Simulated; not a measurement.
**H5AuC3NCl: checks on the settings of a gradient run**

Aim: follow the field gradients at the nuclei of H5AuC3NCl through further changes. The cell is a measured structure from the Crystallography Open Database (COD). Its positions were relaxed in an earlier run. Planned: a check of chi_scale with grid; a check of lower_state_search; a check of ecutwfc with grid with shift; a check of ecutwfc with method with width.

Program: an electronic-structure code. Level of theory: DFT, PBE, plane-wave PAW, default files, scalar-relativistic, as far as a step names no other. These are calculated values, not measurements.

## Step 1: The structure to begin with

The structure is monoclinic, space group P2_1 (No. 4). The conventional cell has a = 4.474 Å, b = 6.326 Å, c = 10.096 Å, α = 90.00°, β = 96.17°, γ = 90.00°. H (site symmetry 1) has 1 C at 1.10 Å as nearest neighbours. C (site symmetry 1) has 1 N at 1.16 Å as nearest neighbours. C (site symmetry 1) has 2 H at 1.10 Å as nearest neighbours. Around C (site symmetry 1) lie 3 H at 1.10 Å. Only part of the 11 independent sites is listed.

As a file:

```cif
data_structure
_symmetry_space_group_name_H-M 'P 1'
_symmetry_Int_Tables_number 1
_cell_length_a 4.4742
_cell_length_b 6.3259
_cell_length_c 10.0957
_cell_angle_alpha 90.000
_cell_angle_beta 96.167
_cell_angle_gamma 90.000
_cell_volume 284.09
loop_
_atom_site_label
_atom_site_type_symbol
_atom_site_fract_x
_atom_site_fract_y
_atom_site_fract_z
_atom_site_occupancy
H1 H 0.74704 0.10304 0.69545 1
H2 H 0.25296 0.60304 0.30455 1
H3 H 0.74593 0.38520 0.69509 1
H4 H 0.25407 0.88520 0.30491 1
H5 H 0.49591 0.24279 0.47854 1
H6 H 0.50409 0.74279 0.52146 1
H7 H 0.23231 0.38384 0.56447 1
H8 H 0.76769 0.88384 0.43553 1
H9 H 0.23313 0.10180 0.56502 1
H10 H 0.76687 0.60180 0.43498 1
C1 C 0.33428 0.24388 0.90599 1
C2 C 0.66572 0.74388 0.09401 1
C3 C 0.60172 0.24385 0.69145 1
C4 C 0.39828 0.74385 0.30855 1
C5 C 0.37532 0.24301 0.56743 1
C6 C 0.62468 0.74301 0.43257 1
Au1 Au 0.13657 0.24377 0.06521 1
Au2 Au 0.86343 0.74377 0.93479 1
N1 N 0.45675 0.24392 0.80998 1
N2 N 0.54325 0.74392 0.19002 1
Cl1 Cl 0.91547 0.24359 0.25873 1
Cl2 Cl 0.08453 0.74359 0.74127 1
```

The earlier run gave: gap on the mesh 3.63 eV, largest force 0.010 eV/Å, pressure 1.2 GPa.

Like atoms gathered into sites:

| site | atoms | first shell | V_zz (10²¹ V/m²) | η | C_Q (MHz) |
| --- | --- | --- | --- | --- | --- |
| H1 | 1, 2, 3, 4 | 1 C at 1.10 Å; also 1 N at 2.03 Å | 2.51 | 0.07 | 0.174 (²H) |
| H5 | 5, 6 | 1 C at 1.10 Å | 2.74 | 0.02 | 0.189 (²H) |
| H7 | 7, 8, 9, 10 | 1 C at 1.10 Å | 2.74 | 0.02 | 0.190 (²H) |
| C11 | 11, 12 | 1 N at 1.16 Å, 1 Au at 1.92 Å, angle 179° | -4.41 | 0.04 | – |
| C13 | 13, 14 | 2 H at 1.10 Å, 1 N at 1.42 Å, 1 C at 1.52 Å | 4.40 | 0.17 | – |
| C15 | 15, 16 | 3 H at 1.10 Å, 1 C at 1.52 Å | 1.28 | 0.04 | – |
| Au | 17, 18 | 1 C at 1.92 Å, 1 Cl at 2.28 Å, angle 178°; also 1 N at 3.08 Å | -50.5 | 0.02 | -668 (¹⁹⁷Au) |
| N | 19, 20 | 2 C at 1.16–1.42 Å, angle 179°; also 2 H at 2.03 Å, 1 C at 2.44 Å, 1 Au at 3.08 Å | 1.34 | 0.15 | 0.662 (¹⁴N) |
| Cl | 21, 22 | 1 Au at 2.28 Å | 17.35 | 0.03 | -34.0 (³⁵Cl) |

Conventions: |V_zz| ≥ |V_yy| ≥ |V_xx|, η = (V_xx − V_yy)/V_zz, C_Q = eQV_zz/h. Q values from Pyykkö, Mol. Phys. 116, 1328 (2018). A dash under C_Q marks elements without a common quadrupolar isotope.

## Step 2: Settings changed: scf.initial_density.chi_scale = 0.0, kpoints.mp_grid.grid = [4, 3, 2]

The input, input.yaml:

```yaml
crystal:
  lattice:
    - [4.4742, 0.0, 0.0]
    - [0.0, 6.3259, 0.0]
    - [-1.0845482195, 0.0, 10.0372762067]
  atoms:
    - { symbol: H, position: [0.7470382151, 0.1030435674, 0.6954535913] }
    - { symbol: H, position: [0.2529617849, 0.6030435674, 0.3045464087] }
    - { symbol: H, position: [0.7459342213, 0.3851987047, 0.695092574] }
    - { symbol: H, position: [0.2540657787, 0.8851987047, 0.304907426] }
    - { symbol: H, position: [0.4959142, 0.2427881552, 0.4785411037] }
    - { symbol: H, position: [0.5040858, 0.7427881552, 0.5214588963] }
    - { symbol: H, position: [0.2323064218, 0.3838444589, 0.5644690845] }
    - { symbol: H, position: [0.7676935782, 0.8838444589, 0.4355309155] }
    - { symbol: H, position: [0.2331344722, 0.101802754, 0.5650176362] }
    - { symbol: H, position: [0.7668655278, 0.601802754, 0.4349823638] }
    - { symbol: C, position: [0.3342835569, 0.243884393, 0.9059870587] }
    - { symbol: C, position: [0.6657164431, 0.743884393, 0.0940129413] }
    - { symbol: C, position: [0.6017164656, 0.2438499395, 0.6914532707] }
    - { symbol: C, position: [0.3982835344, 0.7438499395, 0.3085467293] }
    - { symbol: C, position: [0.3753169576, 0.2430137034, 0.5674334588] }
    - { symbol: C, position: [0.6246830424, 0.7430137034, 0.4325665412] }
    - { symbol: Au, position: [0.1365679911, 0.2437690785, 0.065211345] }
    - { symbol: Au, position: [0.8634320089, 0.7437690785, 0.934788655] }
    - { symbol: "N", position: [0.4567514402, 0.2439198428, 0.8099776487] }
    - { symbol: "N", position: [0.5432485598, 0.7439198428, 0.1900223513] }
    - { symbol: Cl, position: [0.9154691641, 0.2435854025, 0.25873219] }
    - { symbol: Cl, position: [0.0845308359, 0.7435854025, 0.74126781] }
kpoints:
  mp_grid: { grid: [4, 3, 2] }
scf:
  occupations: { method: fermi_dirac, width: 0.02 }
  initial_density: { chi_scale: 0.0 }
hamiltonian:
  xc: pbe
  pseudopotentials: { kind: paw }
output:
  forces: true
  stress: true
  populations: true
  efg:
    quadrupole_moments_barn: { H: 0.00285783, Au: 0.547, "N": 0.02044, Cl: -0.08112 }
    contact_densities: true
```

Command:

```sh
dft run input.yaml --threads 1 --pin off --max-ram 3072MiB --backend cpu --events-out ev --progress --plain --runs-dir out
```

The log of the run:

```text
Warning: RAYON_NUM_THREADS=1 ignored (pool sized by the plan → 1); use --threads N
Au: output.efg is read without spin–orbit coupling, which moves field gradients at and beside such atoms by some per cent and up to a factor of two; PAW files take it under magnetization.noncollinear and magnetization.spin_orbit
Engine: dft, x86_64-unknown-linux-gnu
Pseudopotentials: kind: paw
Pseudopotential: H, paw, valence charge 1, recommended cutoff 420 eV (normal), H.paw
Pseudopotential: C, paw, valence charge 4, recommended cutoff 420 eV (normal), C.paw
Pseudopotential: Au, paw, valence charge 19, recommended cutoff 420 eV (normal), Au.paw
Pseudopotential: N, paw, valence charge 5, recommended cutoff 420 eV (normal), N.paw
Pseudopotential: Cl, paw, valence charge 7, recommended cutoff 420 eV (normal), Cl.paw
Functional definition: PBE
  parameter kappa = 0.804
  parameter beta = 0.06672455060314922
  exchange = pbe_x(kappa = kappa, mu = beta*pi^2/3)
  correlation = pbe_c(beta = beta)
Crystal: 22 atoms, lattice volume = 284.088 Å³
Basis set: ecut = 420 eV, 5553 PW (Γ), exchange–correlation on 60×90×144 points (8 copies of the dense FFT grid, shifted against one another)
Bands: 70, of which v1, the nominal top of the filled ones, is band 48 counted from 1 (47 counted from 0)
Symmetry: 2 space group operations
Space group: P21 (ITA 4), of the structure as read, at distance tolerance 6.6e-5 Å
k-points: 12 of 24 (time reversal used)
Non-local potential: H, projectors of the file, l = 0: 2, l = 1: 1
Non-local potential: C, projectors of the file, l = 0: 2, l = 1: 2, l = 2: 1
Non-local potential: Au, projectors of the file, l = 0: 3, l = 1: 2, l = 2: 2, l = 3: 1
Non-local potential: N, projectors of the file, l = 0: 2, l = 1: 2, l = 2: 1
Non-local potential: Cl, projectors of the file, l = 0: 2, l = 1: 2, l = 2: 2
PAW form: soft (Blöchl's): semilocal exchange-correlation on the pseudo side does not see the compensation charge
PAW one-centre angular grid: H, 110 points (default); XC on 64 Gauss nodes
PAW one-centre angular grid: C, 110 points (default); XC on 64 Gauss nodes
PAW one-centre angular grid: Au, 590 points (default); XC on 64 Gauss nodes
PAW one-centre angular grid: N, 110 points (default); XC on 64 Gauss nodes
PAW one-centre angular grid: Cl, 110 points (default); XC on 64 Gauss nodes
Initial density: superposition of atomic densities (chi_scale 0, normalization cell)
Initial wavefunctions: pseudopotential atomic-orbital guess
Functional: x = pbe(κ = 0.804, μ = 0.2195149727645171), c = pbe(β = 0.06672455060314922)
SCF iter   1: F=—  HF=-30903.063089 eV  |F-HF|=—  |Δ(HF+E_count)|=         —  Δρ=1.10e-1  dr2=4.05e1  ethr=3.10e-3  ⟨swp⟩=6.0  Hψ=3385  notcnv=0  defer=19
preconditioner: auto → Resta (q_TF=auto, 2.277 Å⁻¹)  ε∞=3.4  [insulator: Δε(μ)=1.981 eV  Ē_g=12.481 eV  σ=0.020 eV  W_gap=1.00  n_scr=58 (ndim 8)  ℏωp=19.2 eV  f_vac=0.004  D(μ)=0.00/eV (n_scr^D=0)  ε∞_Penn≈3.4]
SCF iter   2: F=—  HF=-30895.238033 eV  |F-HF|=—  |Δ(HF+E_count)|=    7.83e0  Δρ=5.32e-2  dr2=1.07e1  ethr=3.10e-3  ⟨swp⟩=3.0  Hψ=1531  notcnv=0  defer=209
SCF iter   3: F=—  HF=-30892.298738 eV  |F-HF|=—  |Δ(HF+E_count)|=    2.94e0  Δρ=1.05e-2  dr2=7.46e-1  ethr=3.10e-3  ⟨swp⟩=3.0  Hψ=1538  notcnv=0  defer=203
SCF iter   4: F=—  HF=-30892.155719 eV  |F-HF|=—  |Δ(HF+E_count)|=   1.43e-1  Δρ=3.02e-3  dr2=5.62e-2  ethr=7.77e-4  ⟨swp⟩=3.8  Hψ=1309  notcnv=0  defer=195
SCF iter   5: F=—  HF=-30892.142866 eV  |F-HF|=—  |Δ(HF+E_count)|=   1.29e-2  Δρ=9.95e-4  dr2=4.38e-3  ethr=5.85e-5  ⟨swp⟩=3.4  Hψ=1148  notcnv=0  defer=195
SCF iter   6: F=—  HF=-30892.142330 eV  |F-HF|=—  |Δ(HF+E_count)|=   5.36e-4  Δρ=2.62e-4  dr2=3.87e-4  ethr=4.57e-6  ⟨swp⟩=2.9  Hψ=1579  notcnv=0  defer=195
SCF iter   7: F=—  HF=-30892.142365 eV  |F-HF|=—  |Δ(HF+E_count)|=   3.49e-5  Δρ=7.13e-5  dr2=2.14e-5  ethr=4.04e-7  ⟨swp⟩=2.2  Hψ=970  notcnv=0  defer=195
SCF iter   8: F=—  HF=-30892.142398 eV  |F-HF|=—  |Δ(HF+E_count)|=   3.26e-5  Δρ=1.86e-5  dr2=1.38e-6  ethr=2.23e-8  ⟨swp⟩=2.0  Hψ=1125  notcnv=0  defer=195
SCF iter   9: F=-30892.142399 eV  HF=-30892.142398 eV  |F-HF|=5.14e-8  |Δ(HF+E_count)|=   6.72e-7  Δρ=5.02e-6  dr2=9.38e-8  ethr=1.04e-10  ⟨swp⟩=14.0  Hψ=5743  notcnv=0
SCF 1 converged in 9 iterations: F = -30892.142399 eV  dr2 = 9.38e-8
SCF converged after 9 iterations
Free energy (F): -30892.142399 eV
Harris-Foulkes:  -30892.142398 eV  (|F-HF|=5.14e-8)
Internal energy: -30892.142399 eV  (E = F + TS)
E sigma→0 (E₀):  -30892.142399 eV
Fermi energy:    3.586356 eV
--- Per-component energies (eV) ---
  E_band       = -1347.830499
  E_kinetic    = 2465.864431
  E_local      = -10971.237554  (includes V_loc(G=0)·N_el)
  E_nonlocal   = 478.299009
  E_hartree    = 4445.771848
  E_xc         = -1160.490251
  E_vxc        = -1408.305514  (∫ρ·V_xc dr)
  E_paw        = -21588.844109  (= ΣΔE_a)
  E_vpaw       = -803.981204  (= ΣTr[D̂ρ^β])
  E_aug_tail   = -0.010556  (compensation charges beyond the density's cutoff)
  E_ewald      = -4561.495216
  E_smearing   = -0.000000  (= −TS)
  E_closure    = -0.000000  (closes the sum)
  Σ components = -30892.142399   (vs F -30892.142399, Δ=0.00e0)
--- Forces (eV/Å), atoms counted from 1 ---
  atom   1  H      0.00077377     0.00181332     0.00296800
  atom   2  H     -0.00077377     0.00181332    -0.00296800
  atom   3  H      0.00096179    -0.00194303     0.00171770
  atom   4  H     -0.00096179    -0.00194303    -0.00171770
  atom   5  H     -0.00013376     0.00029383     0.00012064
  atom   6  H      0.00013376     0.00029383    -0.00012064
  atom   7  H     -0.00147425    -0.00149069    -0.00112252
  atom   8  H      0.00147425    -0.00149069     0.00112252
  atom   9  H     -0.00061422     0.00179225    -0.00109935
  atom  10  H      0.00061422     0.00179225     0.00109935
  atom  11  C      0.00641488    -0.00020981    -0.00768675
  atom  12  C     -0.00641488    -0.00020981     0.00768675
  atom  13  C     -0.00283245    -0.00160465     0.00392472
  atom  14  C      0.00283245    -0.00160465    -0.00392472
  atom  15  C     -0.00177032     0.00169187    -0.00015420
  atom  16  C      0.00177032     0.00169187     0.00015420
  atom  17  Au     0.00011230     0.00013721    -0.00052223
  atom  18  Au    -0.00011230     0.00013721     0.00052223
  atom  19  N     -0.00086951    -0.00106082     0.00288800
  atom  20  N      0.00086951    -0.00106082    -0.00288800
  atom  21  Cl    -0.00013455     0.00058029    -0.00082278
  atom  22  Cl     0.00013455     0.00058029     0.00082278
  max |Σ_I F_I| component: 4.86e-7 eV/Å
--- Stress (GPa, compression-positive) ---
        1.182404       0.000000       0.212806
        0.000000       1.158657      -0.000000
        0.212806      -0.000000       1.132186
  P = ⅓ Tr σ = 1.1577 GPa (11.577 kbar)
--- PAW observables at the nuclei: V_zz in 10²¹ V/m², potentials from the cell's mean, atoms counted from 1 ---
  atom   1  H  V_zz =    +2.514110   η = 0.0724   by run symmetry: allowed   C_q = +0.1737 MHz
            electrostatic potential = -37.881255 V   contact ρ = 3.230996 e/Å³
  atom   2  H  V_zz =    +2.514110   η = 0.0724   by run symmetry: allowed   C_q = +0.1737 MHz
            electrostatic potential = -37.881255 V   contact ρ = 3.230996 e/Å³
  atom   3  H  V_zz =    +2.513871   η = 0.0724   by run symmetry: allowed   C_q = +0.1737 MHz
            electrostatic potential = -37.881327 V   contact ρ = 3.230811 e/Å³
  atom   4  H  V_zz =    +2.513871   η = 0.0724   by run symmetry: allowed   C_q = +0.1737 MHz
            electrostatic potential = -37.881327 V   contact ρ = 3.230811 e/Å³
  atom   5  H  V_zz =    +2.738035   η = 0.0244   by run symmetry: allowed   C_q = +0.1892 MHz
            electrostatic potential = -38.435435 V   contact ρ = 3.258154 e/Å³
  atom   6  H  V_zz =    +2.738035   η = 0.0244   by run symmetry: allowed   C_q = +0.1892 MHz
            electrostatic potential = -38.435435 V   contact ρ = 3.258154 e/Å³
  atom   7  H  V_zz =    +2.744856   η = 0.0217   by run symmetry: allowed   C_q = +0.1897 MHz
            electrostatic potential = -38.549385 V   contact ρ = 3.278379 e/Å³
  atom   8  H  V_zz =    +2.744856   η = 0.0217   by run symmetry: allowed   C_q = +0.1897 MHz
            electrostatic potential = -38.549385 V   contact ρ = 3.278379 e/Å³
  atom   9  H  V_zz =    +2.743753   η = 0.0216   by run symmetry: allowed   C_q = +0.1896 MHz
            electrostatic potential = -38.548632 V   contact ρ = 3.278046 e/Å³
  atom  10  H  V_zz =    +2.743753   η = 0.0216   by run symmetry: allowed   C_q = +0.1896 MHz
            electrostatic potential = -38.548632 V   contact ρ = 3.278046 e/Å³
  atom  11  C  V_zz =    -4.409959   η = 0.0415   by run symmetry: allowed
            electrostatic potential = -408.760368 V   contact ρ = 870.396121 e/Å³
  atom  12  C  V_zz =    -4.409959   η = 0.0415   by run symmetry: allowed
            electrostatic potential = -408.760368 V   contact ρ = 870.396121 e/Å³
  atom  13  C  V_zz =    +4.402786   η = 0.1710   by run symmetry: allowed
            electrostatic potential = -408.812568 V   contact ρ = 866.270023 e/Å³
  atom  14  C  V_zz =    +4.402786   η = 0.1710   by run symmetry: allowed
            electrostatic potential = -408.812568 V   contact ρ = 866.270023 e/Å³
  atom  15  C  V_zz =    +1.278032   η = 0.0421   by run symmetry: allowed
            electrostatic potential = -410.567855 V   contact ρ = 866.328200 e/Å³
  atom  16  C  V_zz =    +1.278032   η = 0.0421   by run symmetry: allowed
            electrostatic potential = -410.567855 V   contact ρ = 866.328200 e/Å³
  atom  17  Au V_zz =   -50.535083   η = 0.0183   by run symmetry: allowed   C_q = -668.3973 MHz
            electrostatic potential = -16442.178016 V   contact ρ = 13078749.408865 e/Å³
  atom  18  Au V_zz =   -50.535083   η = 0.0183   by run symmetry: allowed   C_q = -668.3973 MHz
            electrostatic potential = -16442.178016 V   contact ρ = 13078749.408865 e/Å³
  atom  19  N  V_zz =    +1.339544   η = 0.1500   by run symmetry: allowed   C_q = +0.6621 MHz
            electrostatic potential = -507.666191 V   contact ρ = 1413.199855 e/Å³
  atom  20  N  V_zz =    +1.339544   η = 0.1500   by run symmetry: allowed   C_q = +0.6621 MHz
            electrostatic potential = -507.666191 V   contact ρ = 1413.199855 e/Å³
  atom  21  Cl V_zz =   +17.356261   η = 0.0329   by run symmetry: allowed   C_q = -34.0438 MHz
            electrostatic potential = -1772.607627 V   contact ρ = 24095.119305 e/Å³
  atom  22  Cl V_zz =   +17.356261   η = 0.0329   by run symmetry: allowed   C_q = -34.0438 MHz
            electrostatic potential = -1772.607627 V   contact ρ = 24095.119305 e/Å³
--- Band table (eV; the first three rows and the last of 12) ---
  k-point 0: bands = ["-101.9394", "-101.9393", "-53.8320", "-53.8317", "-53.1795", "-53.1749", "-53.1559", "-53.1550", "-16.8690", "-16.8584", "-12.4489", "-12.3791", "-11.7737", "-11.7497", "-9.3273", "-9.1159", "-5.9463", "-5.9227", "-4.9159", "-4.8849", "-4.7139", "-4.5197", "-3.4500", "-3.3492", "-2.4862", "-2.1215", "-1.9733", "-1.9305", "-1.8469", "-1.7566", "-1.3287", "-1.0923", "-0.8680", "-0.8343", "-0.4955", "-0.4347", "-0.4130", "-0.3453", "-0.1871", "0.0020", "0.0043", "0.2419", "0.2621", "1.0955", "1.1624", "1.2536", "1.2906", "1.5781", "5.4028", "5.9648", "6.0152", "6.9126", "6.9969", "7.5621", "8.6536", "8.7047", "8.7843", "8.8856", "9.6271", "9.7322", "9.9325", "10.0394", "10.5933", "10.7303", "10.9871", "11.2980", "11.5812", "11.9327", "12.2835", "12.8143"]
  k-point 1: bands = ["-101.9394", "-101.9393", "-53.8320", "-53.8317", "-53.1795", "-53.1749", "-53.1559", "-53.1550", "-16.8677", "-16.8597", "-12.4684", "-12.3699", "-11.7740", "-11.7292", "-9.3430", "-9.1262", "-5.9548", "-5.8552", "-4.9418", "-4.8695", "-4.7190", "-4.5143", "-3.4743", "-3.3910", "-2.4486", "-2.1715", "-2.0377", "-1.8445", "-1.8016", "-1.7519", "-1.2564", "-1.2064", "-0.8771", "-0.7268", "-0.6225", "-0.5483", "-0.3549", "-0.3199", "-0.1738", "0.0033", "0.0042", "0.2443", "0.2605", "1.0696", "1.1587", "1.3174", "1.3394", "1.5826", "5.4042", "6.1192", "6.1347", "6.8049", "6.8847", "7.2568", "8.4969", "8.7741", "8.9859", "8.9969", "9.0975", "9.5701", "10.0981", "10.5441", "10.7729", "10.8945", "11.0331", "11.0449", "11.8666", "12.2496", "12.3807", "12.5912"]
  k-point 2: bands = ["-101.9394", "-101.9393", "-53.8319", "-53.8318", "-53.1784", "-53.1761", "-53.1556", "-53.1551", "-16.8659", "-16.8605", "-12.4238", "-12.3885", "-11.7800", "-11.7685", "-9.2781", "-9.1728", "-5.9428", "-5.9306", "-4.9140", "-4.9040", "-4.6047", "-4.5125", "-3.4173", "-3.3691", "-2.4978", "-2.3614", "-1.9531", "-1.9347", "-1.7777", "-1.7615", "-1.2394", "-1.1500", "-0.9063", "-0.8821", "-0.5920", "-0.5525", "-0.2524", "-0.2177", "-0.1082", "-0.0982", "0.1550", "0.2497", "0.4271", "0.9653", "1.1047", "1.1565", "1.3835", "1.4393", "5.6874", "5.9799", "6.1637", "6.5491", "7.3669", "7.6576", "8.3653", "8.7477", "8.9149", "8.9813", "9.5588", "9.8934", "10.0688", "10.3474", "10.4803", "10.6374", "10.8342", "11.2164", "11.3163", "11.6014", "11.8318", "12.4344"]
  k-point 11: bands = ["-101.9394", "-101.9393", "-53.8320", "-53.8318", "-53.1783", "-53.1761", "-53.1557", "-53.1553", "-16.8421", "-16.8393", "-12.3995", "-12.3658", "-11.7383", "-11.7335", "-9.2895", "-9.2223", "-6.0870", "-6.0579", "-5.0933", "-5.0605", "-4.4740", "-4.4113", "-3.5844", "-3.5715", "-2.3600", "-2.3526", "-1.8870", "-1.8790", "-1.5371", "-1.5360", "-1.3766", "-1.2017", "-0.9004", "-0.8527", "-0.7134", "-0.6823", "-0.5492", "-0.2389", "-0.1752", "-0.1435", "0.2622", "0.3480", "0.6336", "0.9368", "1.0746", "1.1762", "1.2703", "1.5570", "5.4584", "5.7440", "6.5308", "6.6543", "7.5030", "7.6376", "8.7039", "8.9557", "9.1388", "9.1619", "9.6622", "9.6760", "10.1534", "10.3180", "10.3697", "10.5076", "10.8749", "10.9260", "11.4103", "11.4479", "11.8871", "12.0702"]
--- Löwdin populations: 22 sites ---
  site symbol       q [e]
     0      H      0.7815
     1      H      0.7815
     2      H      0.7815
     3      H      0.7815
     4      H      0.7973
     5      H      0.7973
     6      H      0.8095
     7      H      0.8095
     8      H      0.8095
     9      H      0.8095
    10      C      4.0406
    11      C      4.0406
    12      C      4.1635
    13      C      4.1635
    14      C      4.4419
    15      C      4.4419
    16     Au     18.5371
    17     Au     18.5371
    18      N      4.9442
    19      N      4.9442
    20     Cl      7.5044
    21     Cl      7.5044
  spilling = 0.008104 (of n_electrons = 96.000000)
```

It took 28 s on 1 thread of an x86-64 CPU, shared host; peak memory 0.6 GiB.

State: gap on the mesh 3.63 eV, largest force 0.010 eV/Å, pressure 1.2 GPa.

What changed since step 1 (V_zz in 10²¹ V/m²):

```csv
site,atoms,"V_zz, PBE relaxed","V_zz, new settings","η, PBE relaxed","η, new settings"
H1,"1, 2, 3, …",2.51,2.51,0.07,0.07
H5,"5, 6",2.74,2.74,0.02,0.02
H7,"7, 8, 9, …",2.74,2.74,0.02,0.02
C11,"11, 12",-4.41,-4.41,0.04,0.04
C13,"13, 14",4.40,4.40,0.17,0.17
C15,"15, 16",1.28,1.28,0.04,0.04
Au,"17, 18",-50.5,-50.5,0.02,0.02
N,"19, 20",1.34,1.34,0.15,0.15
Cl,"21, 22",17.35,17.36,0.03,0.03
```

The sizes of the gradients above 0.15 moved by less than 0.1 % at any site. The free energy stayed within 0.1 meV/atom. These settings are under the usual standard, though here the error is small.

(Continued in part 2 of 4.)
